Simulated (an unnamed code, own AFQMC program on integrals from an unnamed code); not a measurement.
# The bromine atom (doublet): AFQMC on the coupled-cluster ladder, def2-SVP

Aim: compute the bromine atom (doublet) with auxiliary-field quantum Monte Carlo on the same integrals as coupled cluster, and set the energies side by side.

Method: def2-SVP, frozen cores; program: unnamed code, Gaussian basis, and an in-house AFQMC program on its integrals; all values are calculated.

Plan: Full CI; PBE (unrestricted); r2SCAN (unrestricted); PBE0 (unrestricted); B3LYP (unrestricted); wB97M-V (unrestricted); B2PLYP (unrestricted); CCSD(T) on UHF; Full CI; Full CI (quartet); CCSDT(Q) on UHF; CCSDTQ on UHF; Phaseless AFQMC, CISD trial on UHF; Phaseless AFQMC, single-determinant trial on UHF; Free-projection AFQMC, CISD trial on UHF.

### 1 The atom

A free atom, in its lowest state of this spin that the program finds. No spin-orbit coupling is included. The filled d shell of Br may be among the frozen orbitals whatever the setting's name suggests; the logs give the count.

1 atom, charge 0, spin multiplicity 2.

### 2 Full CI

in.yaml reads:

```yaml
crystal:
  periodic: [false, false, false]
  atoms:
    - {symbol: Br, position_ang: [0.000000, 0.000000, 0.000000]}
basis:
  gaussian: {orbitals: def2-SVP}
magnetization: {spin_polarized: false, initial_magnetization: 1}
correlation: {method: fci, electrons: outside_noble_gas}
```

Launch:

```bash
$ dft run in.yaml --threads 1 --pin off --events-out ev --progress --plain --max-ram 24576MiB --backend cuda --devices 0, --max-vram 18GiB
```

What it wrote:

```text
Functional definition: HF
  name "HF"
  cite "Fock, Z. Phys. 61, 126 (1930) doi:10.1007/BF01340294"
  parent pbe
  exchange = exact_x
  correlation = 0
283 factors; integrals over basis functions are off by at most 4.7e-8 eV
mean field evaluation 1: about -69989.7971 eV, gradient 2.7e0 eV
mean field evaluation 2: about -69989.7971 eV, gradient 2.7e0 eV
mean field evaluation 4: about -69989.8243 eV, gradient 3.1e-1 eV
mean field evaluation 8: about -69989.8244 eV, gradient 4.7e-5 eV
mean field evaluation 16: about -69989.8244 eV, gradient 1.1e-4 eV
mean field evaluation 32: about -69989.8244 eV, gradient 2.5e-2 eV
mean field -69989.82442050 eV, -2572.0786066467 hartree, gradient 4.4e-7 eV, S^2 0.750000; 3 other end points of the search recorded, 0 dependent functions left out
14 core orbitals not correlated: weight in the atoms' cores, before any rotation towards them, 1.000 or more for the frozen orbitals, at most 0.000 for the correlated occupied ones
reference -69989.82442050 eV, -2572.0786066467 hartree; 4, 3 occupied and 14, 15 virtual orbitals, 283 factors
state -69993.02060678 eV, -2572.1960643257 hartree
Total energy: -69993.02060678 eV, -2572.1960643257 hartree
```

Run time: 14 s. Hardware: 1 × NVIDIA H100 80GB HBM3 with 1 thread of AMD EPYC 7R13 (Zen 3), shared host; peak host memory 0.77 GiB.

From the report: 312,160 determinants, symmetry B2u.

### 3 PBE (unrestricted)

in.yaml reads:

```yaml
crystal:
  periodic: [false, false, false]
  atoms:
    - {symbol: Br, position_ang: [0.000000, 0.000000, 0.000000]}
basis:
  gaussian: {orbitals: def2-SVP}
magnetization: {spin_polarized: true, initial_magnetization: 1}
hamiltonian: {xc: {name: PBE}}
output: {orbitals: {seedname: orbitals}}
```

Launch:

```bash
$ dft run in.yaml --threads 1 --pin off --events-out ev --progress --plain --max-ram 8192MiB --backend cpu
```

What it wrote:

```text
Functional definition: PBE
  name "PBE"
  cite "Perdew, Burke & Ernzerhof, Phys. Rev. Lett. 77, 3865 (1996) doi:10.1103/PhysRevLett.77.3865"
  parent pbe
  parameter kappa = 0.804
  parameter beta = 0.06672455060314922
  exchange = pbe_x(kappa = kappa, mu = beta*pi^2/3)
  correlation = pbe_c(beta = beta)
300 factors; their error is unknown
mean field evaluation 1: about -70025.9773 eV, gradient 5.2e0 eV
mean field evaluation 2: about -70025.9167 eV, gradient 5.1e0 eV
mean field evaluation 4: about -70026.0362 eV, gradient 1.4e0 eV
mean field evaluation 8: about -70025.9790 eV, gradient 3.9e-2 eV
mean field evaluation 16: about -70025.9800 eV, gradient 6.5e-2 eV
mean field -70025.97896596 eV, -2573.4072616857 hartree, gradient 4.7e-6 eV, S^2 0.751246; 2 other end points of the search recorded, 0 dependent functions left out
reference -70025.97898278 eV, -2573.4072623039 hartree; 18, 17 occupied and 14, 15 virtual orbitals, 300 factors
Total energy: -70025.97898278 eV, -2573.4072623039 hartree
```

Wall time 0.64 s (1 thread of AMD EPYC 7R13 (Zen 3), shared host); peak memory 0.72 GiB.

From the report: ⟨S²⟩ of the determinant 0.751 (pure doublet: 0.75).

### 4 r2SCAN (unrestricted)

in.yaml: that of step 3 with these lines changed.

```diff
@@ -7,3 +7,2 @@
 magnetization: {spin_polarized: true, initial_magnetization: 1}
-hamiltonian: {xc: {name: PBE}}
-output: {orbitals: {seedname: orbitals}}
+hamiltonian: {xc: {name: r2SCAN}}
```

The command is unchanged.

What it wrote, cut to the lines that bear on the results:

```text
Functional definition: r2SCAN
  name "r2SCAN"
  cite "Furness, Kaplan, Ning, Perdew & Sun, J. Phys. Chem. Lett. 11, 8208 (2020) doi:10.1021/acs.jpclett.0c02405"
  cite "Furness, Kaplan, Ning, Perdew & Sun, J. Phys. Chem. Lett. 11, 9248 (2020) doi:10.1021/acs.jpclett.0c03077"
  parent r2scan
[...]
300 factors; their error is unknown
[...]
mean field -70036.32570699 eV, -2573.7874974051 hartree, gradient 1.7e-5 eV, S^2 0.752565; 6 other end points of the search recorded, 0 dependent functions left out
reference -70036.32571089 eV, -2573.7874975486 hartree; 18, 17 occupied and 14, 15 virtual orbitals, 300 factors
Total energy: -70036.32571089 eV, -2573.7874975486 hartree
```

Wall time 3 s (1 thread of AMD EPYC 7R13 (Zen 3), shared host); peak memory 0.72 GiB.

From the report: ⟨S²⟩ of the determinant 0.753 (pure doublet: 0.75).

### 5 PBE0 (unrestricted)

in.yaml: that of step 4 with these lines changed.

```diff
@@ -7,2 +7,3 @@
 magnetization: {spin_polarized: true, initial_magnetization: 1}
-hamiltonian: {xc: {name: r2SCAN}}
+hamiltonian: {xc: {name: PBE0}}
+output: {orbitals: {seedname: orbitals}}
```

Same command.

What it wrote:

```text
Functional definition: PBE0
  name "PBE0"
  cite "Adamo & Barone, J. Chem. Phys. 110, 6158 (1999) doi:10.1063/1.478522"
  cite "Perdew, Burke & Ernzerhof, Phys. Rev. Lett. 77, 3865 (1996) doi:10.1103/PhysRevLett.77.3865"
  parent pbe
  parameter a = 0.25
  parameter kappa = 0.804
  parameter beta = 0.06672455060314922
  exchange = (1 - a)*pbe_x(kappa = kappa, mu = beta*pi^2/3) + a*exact_x
  correlation = pbe_c(beta = beta)
223 factors; integrals over basis functions are off by at most 2.2e-4 eV
mean field evaluation 1: about -70028.4305 eV, gradient 3.5e0 eV
mean field evaluation 2: about -70028.4777 eV, gradient 1.2e0 eV
mean field evaluation 4: about -70028.4812 eV, gradient 3.6e-1 eV
mean field evaluation 8: about -70028.4815 eV, gradient 6.9e-4 eV
mean field -70028.48148608 eV, -2573.4992276039 hartree, gradient 2.8e-5 eV, S^2 0.752028; 0 other end points of the search recorded, 0 dependent functions left out
reference -70028.48149873 eV, -2573.4992280687 hartree; 18, 17 occupied and 14, 15 virtual orbitals, 223 factors
Total energy: -70028.48149873 eV, -2573.4992280687 hartree
```

It took 0.51 s on 1 thread of AMD EPYC 7R13 (Zen 3), shared host; peak memory 0.72 GiB.

From the report: ⟨S²⟩ of the determinant 0.752 (pure doublet: 0.75).

### 6 B3LYP (unrestricted)

in.yaml: that of step 5 with these lines changed.

```diff
@@ -7,3 +7,2 @@
 magnetization: {spin_polarized: true, initial_magnetization: 1}
-hamiltonian: {xc: {name: PBE0}}
-output: {orbitals: {seedname: orbitals}}
+hamiltonian: {xc: {name: B3LYP}}
```

Launched as before.

What it wrote, cut to the lines that bear on the results:

```text
Functional definition: B3LYP
  name "B3LYP"
  cite "Stephens, Devlin, Chabalowski & Frisch, J. Phys. Chem. 98, 11623 (1994) doi:10.1021/j100096a001"
  cite "Becke, Phys. Rev. A 38, 3098 (1988) doi:10.1103/PhysRevA.38.3098"
  cite "Lee, Yang & Parr, Phys. Rev. B 37, 785 (1988) doi:10.1103/PhysRevB.37.785"
  cite "Vosko, Wilk & Nusair, Can. J. Phys. 58, 1200 (1980) doi:10.1139/p80-159"
[...]
223 factors; integrals over basis functions are off by at most 2.2e-4 eV
[...]
mean field -70037.38786345 eV, -2573.8265309353 hartree, gradient 1.8e-5 eV, S^2 0.751447; 0 other end points of the search recorded, 0 dependent functions left out
reference -70037.38800762 eV, -2573.8265362335 hartree; 18, 17 occupied and 14, 15 virtual orbitals, 223 factors
Total energy: -70037.38800762 eV, -2573.8265362335 hartree
```

Run time: 0.48 s. Hardware: 1 thread of AMD EPYC 7R13 (Zen 3), shared host; peak memory 0.72 GiB.

From the report: ⟨S²⟩ of the determinant 0.751 (pure doublet: 0.75).

### 7 wB97M-V (unrestricted)

in.yaml: that of step 6 with these lines changed.

```diff
@@ -7,2 +7,3 @@
 magnetization: {spin_polarized: true, initial_magnetization: 1}
-hamiltonian: {xc: {name: B3LYP}}
+hamiltonian: {xc: {name: wB97M-V}}
+output: {orbitals: {seedname: orbitals}}
```

Launched as before.

What it wrote, cut to the lines that bear on the results:

```text
Functional definition: wB97M-V
  name "wB97M-V"
  cite "Mardirossian & Head-Gordon, J. Chem. Phys. 144, 214110 (2016) doi:10.1063/1.4952647"
  cite "Becke, J. Chem. Phys. 107, 8554 (1997) doi:10.1063/1.475007"
  cite "Vydrov & Van Voorhis, J. Chem. Phys. 133, 244103 (2010) doi:10.1063/1.3521275"
  # Of w^i u^j: cxij and so on, Table III.
[...]
  gx(w, u) = 1 - cx + cx01*u + cx10*w
  gss(w, u) = css00 + css04*u^4 + css10*w + css20*w^2 + css43*w^4*u^3
  gos(w, u) = cos00 + cos10*w + (cos20 + cos21*u)*w^2 + (cos60 + cos61*u)*w^6
[...]
      + integral(e_c_pw_mod_opposite_spin*gos(b97_w_opposite, b97_u_opposite)) + vv10(b, c)
223 factors; integrals over basis functions are off by at most 2.2e-4 eV
51 factors; integrals over basis functions are off by at most 6.6e-6 eV
[...]
mean field -70032.75498217 eV, -2573.6562756886 hartree, gradient 5.0e-6 eV, S^2 0.751461; 0 other end points of the search recorded, 0 dependent functions left out
reference -70032.75499893 eV, -2573.6562763046 hartree; 18, 17 occupied and 14, 15 virtual orbitals, 223 factors
Total energy: -70032.75499893 eV, -2573.6562763046 hartree
```

Run time: 1.8 s. Hardware: 1 thread of AMD EPYC 7R13 (Zen 3), shared host; peak memory 0.72 GiB.

From the report: ⟨S²⟩ of the determinant 0.751 (pure doublet: 0.75).

### 8 B2PLYP (unrestricted)

in.yaml: that of step 7 with these lines changed.

```diff
@@ -7,3 +7,3 @@
 magnetization: {spin_polarized: true, initial_magnetization: 1}
-hamiltonian: {xc: {name: wB97M-V}}
-output: {orbitals: {seedname: orbitals}}
+hamiltonian: {xc: {name: B2PLYP}}
+correlation: {electrons: outside_noble_gas}
```

Same command.

What it wrote, cut to the lines that bear on the results:

```text
Functional definition: B2PLYP
  name "B2PLYP"
  cite "Grimme, J. Chem. Phys. 124, 034108 (2006) doi:10.1063/1.2148954"
  cite "Becke, Phys. Rev. A 38, 3098 (1988) doi:10.1103/PhysRevA.38.3098"
  cite "Lee, Yang & Parr, Phys. Rev. B 37, 785 (1988) doi:10.1103/PhysRevB.37.785"
[...]
223 factors; integrals over basis functions are off by at most 2.2e-4 eV
[...]
mean field -70024.06161027 eV, -2573.3368001635 hartree, gradient 6.0e-6 eV, S^2 0.752854; 0 other end points of the search recorded, 0 dependent functions left out
14 core orbitals not correlated: weight in the atoms' cores, before any rotation towards them, 1.000 or more for the frozen orbitals, at most 0.000 for the correlated occupied ones
reference -70024.06170281 eV, -2573.3368035646 hartree; 4, 3 occupied and 14, 15 virtual orbitals, 223 factors
second order -3.22921490 eV of doubles, -0.00000000 eV of singles
Total energy: -70024.93359083 eV, -2573.3688448584 hartree
```

It took 0.58 s on 1 thread of AMD EPYC 7R13 (Zen 3), shared host; peak memory 0.72 GiB.

From the report: ⟨S²⟩ of the determinant 0.753 (pure doublet: 0.75).

### 9 CCSD(T) on UHF

in.yaml reads:

```yaml
crystal:
  periodic: [false, false, false]
  atoms:
    - {symbol: Br, position_ang: [0.000000, 0.000000, 0.000000]}
basis:
  gaussian: {orbitals: def2-SVP}
magnetization: {spin_polarized: true, initial_magnetization: 1}
correlation: {method: ccsd_t, electrons: outside_noble_gas, hamiltonian_folder: ham}
```

Launch:

```bash
$ dft run in.yaml --threads 1 --pin off --events-out ev --progress --plain --max-ram 24576MiB --backend cuda --devices 0, --max-vram 18GiB
```

What it wrote, cut to the lines that bear on the results:

```text
Functional definition: HF
  name "HF"
  cite "Fock, Z. Phys. 61, 126 (1930) doi:10.1007/BF01340294"
  parent pbe
[...]
223 factors; integrals over basis functions are off by at most 2.2e-4 eV
[...]
mean field -69989.92225285 eV, -2572.0822019189 hartree, gradient 7.0e-7 eV, S^2 0.755906; 4 other end points of the search recorded, 0 dependent functions left out
14 core orbitals not correlated: weight in the atoms' cores, before any rotation towards them, 1.000 or more for the frozen orbitals, at most 0.000 for the correlated occupied ones
reference -69989.92225285 eV, -2572.0822019189 hartree; 4, 3 occupied and 14, 15 virtual orbitals, 223 factors
second order -2.65336865 eV of doubles, -0.00000000 eV of singles
cycle   1  -2.97643270 eV  change   -3.2e-1 eV  update   3.1e-2
[...]
cycle   7  -3.05538253 eV  change    2.4e-6 eV  update   1.7e-6
perturbative correction -0.03616875 eV, -0.0013291769 hartree
Total energy: -69993.01380412 eV, -2572.1958143328 hartree
```

It took 16 s on 1 × NVIDIA H100 80GB HBM3 with 1 thread of AMD EPYC 7R13 (Zen 3), shared host; peak host memory 0.79 GiB.

From the report: ⟨S²⟩ of the determinant 0.756 (pure doublet: 0.75); correlation -3.0916 eV; T1 0.005; largest double amplitude 0.05.

This run also writes the integrals to the folder ham.

### 10 Full CI

in.yaml reads:

```yaml
hamiltonian:
  integrals:
    folder: ../ham
correlation: {method: fci}
```

The command is unchanged.

What it wrote:

```text
Functional definition: HF
  name "HF"
  cite "Fock, Z. Phys. 61, 126 (1930) doi:10.1007/BF01340294"
  parent pbe
  exchange = exact_x
  correlation = 0
reference -69989.92225285 eV, -2572.0822019189 hartree; 4, 3 occupied and 14, 15 virtual orbitals, 223 factors
state -69993.02303125 eV, -2572.1961534234 hartree
Total energy: -69993.02303125 eV, -2572.1961534234 hartree
```

Wall time 8.5 s (1 × NVIDIA H100 80GB HBM3 with 1 thread of AMD EPYC 7R13 (Zen 3), shared host); peak host memory 0.73 GiB.

From the report: 312,160 determinants.

### 11 Full CI (quartet)

in.yaml reads:

```yaml
crystal:
  periodic: [false, false, false]
  atoms:
    - {symbol: Br, position_ang: [0.000000, 0.000000, 0.000000]}
basis:
  gaussian: {orbitals: def2-SVP}
magnetization: {spin_polarized: false, initial_magnetization: 3}
correlation: {method: fci, electrons: outside_noble_gas}
```

The command is unchanged.

What it wrote, cut to the lines that bear on the results:

```text
Functional definition: HF
  name "HF"
  cite "Fock, Z. Phys. 61, 126 (1930) doi:10.1007/BF01340294"
  parent pbe
[...]
283 factors; integrals over basis functions are off by at most 4.7e-8 eV
[...]
a density is far from that of the atoms, so the factors are made again for it
291 factors; integrals over basis functions are off by at most 4.6e-8 eV
[...]
mean field -69975.81888630 eV, -2571.5639127580 hartree, gradient 3.3e-6 eV, S^2 3.750000; 4 other end points of the search recorded, 0 dependent functions left out
14 core orbitals not correlated: weight in the atoms' cores, before any rotation towards them, 1.000 or more for the frozen orbitals, at most 0.000 for the correlated occupied ones
reference -69975.81888630 eV, -2571.5639127580 hartree; 5, 2 occupied and 13, 16 virtual orbitals, 291 factors
state -69979.15992759 eV, -2571.6866937608 hartree
Total energy: -69979.15992759 eV, -2571.6866937608 hartree
```

Wall time 12 s (1 × NVIDIA H100 80GB HBM3 with 1 thread of AMD EPYC 7R13 (Zen 3), shared host); peak host memory 0.77 GiB.

From the report: 163,912 determinants, symmetry B3g.

### 12 CCSDT(Q) on UHF

in.yaml reads:

```yaml
crystal:
  periodic: [false, false, false]
  atoms:
    - {symbol: Br, position_ang: [0.000000, 0.000000, 0.000000]}
basis:
  gaussian: {orbitals: def2-SVP}
magnetization: {spin_polarized: true, initial_magnetization: 1}
correlation: {method: ccsdt_q, electrons: outside_noble_gas}
```

The command is unchanged.

What it wrote, cut to the lines that bear on the results:

```text
Functional definition: HF
  name "HF"
  cite "Fock, Z. Phys. 61, 126 (1930) doi:10.1007/BF01340294"
  parent pbe
[...]
283 factors; integrals over basis functions are off by at most 4.7e-8 eV
[...]
mean field -69989.92225277 eV, -2572.0822019159 hartree, gradient 2.3e-6 eV, S^2 0.755906; 4 other end points of the search recorded, 0 dependent functions left out
14 core orbitals not correlated: weight in the atoms' cores, before any rotation towards them, 1.000 or more for the frozen orbitals, at most 0.000 for the correlated occupied ones
reference -69989.92225277 eV, -2572.0822019159 hartree; 4, 3 occupied and 14, 15 virtual orbitals, 283 factors
second order -2.65342591 eV of doubles, -0.00000000 eV of singles
cycle   1  -2.97648749 eV  change   -3.2e-1 eV  update   3.4e-2
[...]
cycle  10  -3.09701013 eV  change    1.3e-7 eV  update   6.0e-8
perturbative correction -0.00335979 eV, -0.0001234700 hartree
Total energy: -69993.02262269 eV, -2572.1961384091 hartree
```

Wall time 8 s (1 × NVIDIA H100 80GB HBM3 with 1 thread of AMD EPYC 7R13 (Zen 3), shared host); peak host memory 0.8 GiB.

From the report: ⟨S²⟩ of the determinant 0.756 (pure doublet: 0.75); correlation -3.1004 eV; T1 0.005; largest double amplitude 0.05.

### 13 CCSDTQ on UHF

in.yaml: that of step 12 with these lines changed.

```diff
@@ -7,2 +7,2 @@
 magnetization: {spin_polarized: true, initial_magnetization: 1}
-correlation: {method: ccsdt_q, electrons: outside_noble_gas}
+correlation: {method: ccsdtq, electrons: outside_noble_gas}
```

Launched as before.

What it wrote, cut to the lines that bear on the results:

```text
Functional definition: HF
  name "HF"
  cite "Fock, Z. Phys. 61, 126 (1930) doi:10.1007/BF01340294"
  parent pbe
[...]
283 factors; integrals over basis functions are off by at most 4.7e-8 eV
[...]
mean field -69989.92225277 eV, -2572.0822019159 hartree, gradient 2.3e-6 eV, S^2 0.755906; 4 other end points of the search recorded, 0 dependent functions left out
14 core orbitals not correlated: weight in the atoms' cores, before any rotation towards them, 1.000 or more for the frozen orbitals, at most 0.000 for the correlated occupied ones
reference -69989.92225277 eV, -2572.0822019159 hartree; 4, 3 occupied and 14, 15 virtual orbitals, 283 factors
second order -2.65342591 eV of doubles, -0.00000000 eV of singles
cycle   1  -2.97648801 eV  change   -3.2e-1 eV  update   3.4e-2
[...]
cycle   9  -3.10071788 eV  change   -5.1e-7 eV  update   5.1e-7
Total energy: -69993.02297065 eV, -2572.1961511964 hartree
```

It took 20 s on 1 × NVIDIA H100 80GB HBM3 with 1 thread of AMD EPYC 7R13 (Zen 3), shared host; peak host memory 0.81 GiB.

From the report: ⟨S²⟩ of the determinant 0.756 (pure doublet: 0.75); correlation -3.1007 eV; T1 0.005; largest double amplitude 0.05.

(Part 1 of 2 ends here.)
